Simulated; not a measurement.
# Ionisation energy and size from Zr⁺ to Cd⁺

Aim: how ionisation energy and size change along these elements, and how far this level of theory lands from NIST. Each species and its ion are run in their NIST ground configurations.

Method: scalar-relativistic Kohn-Sham, BLYP, spin-unpolarised, spherical densities, finite nucleus. Code: a radial shooting solver on a logarithmic mesh, Libxc functionals.

### 1 The atom as given

| Quantity | Value |
| --- | --- |
| species | Zr⁺, Nb⁺, Mo⁺, Tc⁺, Ru⁺, Rh⁺, Pd⁺, Ag⁺, Cd⁺ |
| runs | 18, each species and its next ion |

### 2 Zr⁺, [Kr] 4d2 5s1

Input:

```text
Z 40
configuration [Kr] 4d2 5s1
relativity scalar-relativistic
functional b88,lyp
spin unpolarised
nucleus finite rms 4.2694 fm
c 137.035999084
```

### 3 Zr²⁺, [Kr] 4d2

Input: that of step 2 with these lines changed.

```diff
@@ -1,3 +1,3 @@
 Z 40
-configuration [Kr] 4d2 5s1
+configuration [Kr] 4d2
 relativity scalar-relativistic
```

### 4 Nb⁺, [Kr] 4d4

Input:

```text
Z 41
configuration [Kr] 4d4
relativity scalar-relativistic
functional b88,lyp
spin unpolarised
nucleus finite rms 4.324 fm
c 137.035999084
```

### 5 Nb²⁺, [Kr] 4d3

Input: that of step 4 with these lines changed.

```diff
@@ -1,3 +1,3 @@
 Z 41
-configuration [Kr] 4d4
+configuration [Kr] 4d3
 relativity scalar-relativistic
```

### 6 Mo⁺, [Kr] 4d5

Input:

```text
Z 42
configuration [Kr] 4d5
relativity scalar-relativistic
functional b88,lyp
spin unpolarised
nucleus finite rms 4.4091 fm
c 137.035999084
```

### 7 Mo²⁺, [Kr] 4d4

Input: that of step 6 with these lines changed.

```diff
@@ -1,3 +1,3 @@
 Z 42
-configuration [Kr] 4d5
+configuration [Kr] 4d4
 relativity scalar-relativistic
```

### 8 Tc⁺, [Kr] 4d5 5s1

Input:

```text
Z 43
configuration [Kr] 4d5 5s1
relativity scalar-relativistic
functional b88,lyp
spin unpolarised
nucleus finite rms 4.4112 fm
c 137.035999084
```

### 9 Tc²⁺, [Kr] 4d5

Input: that of step 8 with these lines changed.

```diff
@@ -1,3 +1,3 @@
 Z 43
-configuration [Kr] 4d5 5s1
+configuration [Kr] 4d5
 relativity scalar-relativistic
```

### 10 Ru⁺, [Kr] 4d7

Input:

```text
Z 44
configuration [Kr] 4d7
relativity scalar-relativistic
functional b88,lyp
spin unpolarised
nucleus finite rms 4.4809 fm
c 137.035999084
```

### 11 Ru²⁺, [Kr] 4d6

Input: that of step 10 with these lines changed.

```diff
@@ -1,3 +1,3 @@
 Z 44
-configuration [Kr] 4d7
+configuration [Kr] 4d6
 relativity scalar-relativistic
```

### 12 Rh⁺, [Kr] 4d8

Input:

```text
Z 45
configuration [Kr] 4d8
relativity scalar-relativistic
functional b88,lyp
spin unpolarised
nucleus finite rms 4.4945 fm
c 137.035999084
```

### 13 Rh²⁺, [Kr] 4d7

Input: that of step 12 with these lines changed.

```diff
@@ -1,3 +1,3 @@
 Z 45
-configuration [Kr] 4d8
+configuration [Kr] 4d7
 relativity scalar-relativistic
```

### 14 Pd⁺, [Kr] 4d9

Input:

```text
Z 46
configuration [Kr] 4d9
relativity scalar-relativistic
functional b88,lyp
spin unpolarised
nucleus finite rms 4.5318 fm
c 137.035999084
```

### 15 Pd²⁺, [Kr] 4d8

Input: that of step 14 with these lines changed.

```diff
@@ -1,3 +1,3 @@
 Z 46
-configuration [Kr] 4d9
+configuration [Kr] 4d8
 relativity scalar-relativistic
```

### 16 Ag⁺, [Kr] 4d10

Input:

```text
Z 47
configuration [Kr] 4d10
relativity scalar-relativistic
functional b88,lyp
spin unpolarised
nucleus finite rms 4.5454 fm
c 137.035999084
```

### 17 Ag²⁺, [Kr] 4d9

Input: that of step 16 with these lines changed.

```diff
@@ -1,3 +1,3 @@
 Z 47
-configuration [Kr] 4d10
+configuration [Kr] 4d9
 relativity scalar-relativistic
```

### 18 Cd⁺, [Kr] 4d10 5s1

Input:

```text
Z 48
configuration [Kr] 4d10 5s1
relativity scalar-relativistic
functional b88,lyp
spin unpolarised
nucleus finite rms 4.6087 fm
c 137.035999084
```

### 19 Cd²⁺, [Kr] 4d10

Input: that of step 18 with these lines changed.

```diff
@@ -1,3 +1,3 @@
 Z 48
-configuration [Kr] 4d10 5s1
+configuration [Kr] 4d10
 relativity scalar-relativistic
```

**Question.** What will these runs give? Wanted: for each run, species; configuration; Δ-SCF; NIST; −ε(HOMO); its level; widest level; its <r>.

As calculated:

```tsv
species	configuration	Δ-SCF (eV)	NIST (eV)	−ε(HOMO) (eV)	its level	widest level	its <r> (bohr)
Zr⁺	[Kr] 4d2 5s1	13.045	13.130 (exp.)	9.861	4d	5s	3.42
Nb⁺	[Kr] 4d4	13.990	14.320 (semi-emp.)	9.270	4d	4d	2.08
Mo⁺	[Kr] 4d5	15.402	16.2 (semi-emp.)	10.368	4d	4d	1.91
Tc⁺	[Kr] 4d5 5s1	14.970	15.260 (semi-emp.)	11.432	5s	5s	3.04
Ru⁺	[Kr] 4d7	18.117	16.8 (semi-emp.)	12.490	4d	4d	1.65
Rh⁺	[Kr] 4d8	19.439	18.080 (semi-emp.)	13.529	4d	4d	1.55
Pd⁺	[Kr] 4d9	20.745	19.4 (semi-emp.)	14.559	4d	4d	1.47
Ag⁺	[Kr] 4d10	22.040	21.484 (exp.)	15.584	4d	4d	1.39
Cd⁺	[Kr] 4d10 5s1	17.296	16.908 (exp.)	13.164	5s	5s	2.65
```

Reference values: NIST Atomic Spectra Database (exp. measured, semi-emp. semi-empirical, theory a theoretical value adopted there). By these runs, which need not match the measured order, Ag⁺ holds its electron most tightly (22.040 eV) and Zr⁺ least (13.045 eV); the widest outer orbital is the 5s of Zr⁺. Against the measured or semi-empirical entries the Δ-SCF values err by +2.0 % on average (signed), at worst +8.1 % (Ru⁺). For Zr⁺ the highest level isn't the widest one, so −ε(HOMO) and <r> belong to different orbitals, and Δ-SCF follows the ion's typed configuration. Spin polarisation and multiplet splitting are left out, so open shells lie too high by an amount that depends on their filling.

**Sources of the measured values.**

From NIST Atomic Spectra Database: ionisation energy of Zr⁺ 13.13 eV; ionisation energy of Ag⁺ 21.4844 eV; ionisation energy of Cd⁺ 16.9083 eV.

Time and hardware: 18 timed runs behind this took 0.09 to 0.1 s of wall time each (median 0.09 s), on one thread (processor not recorded).
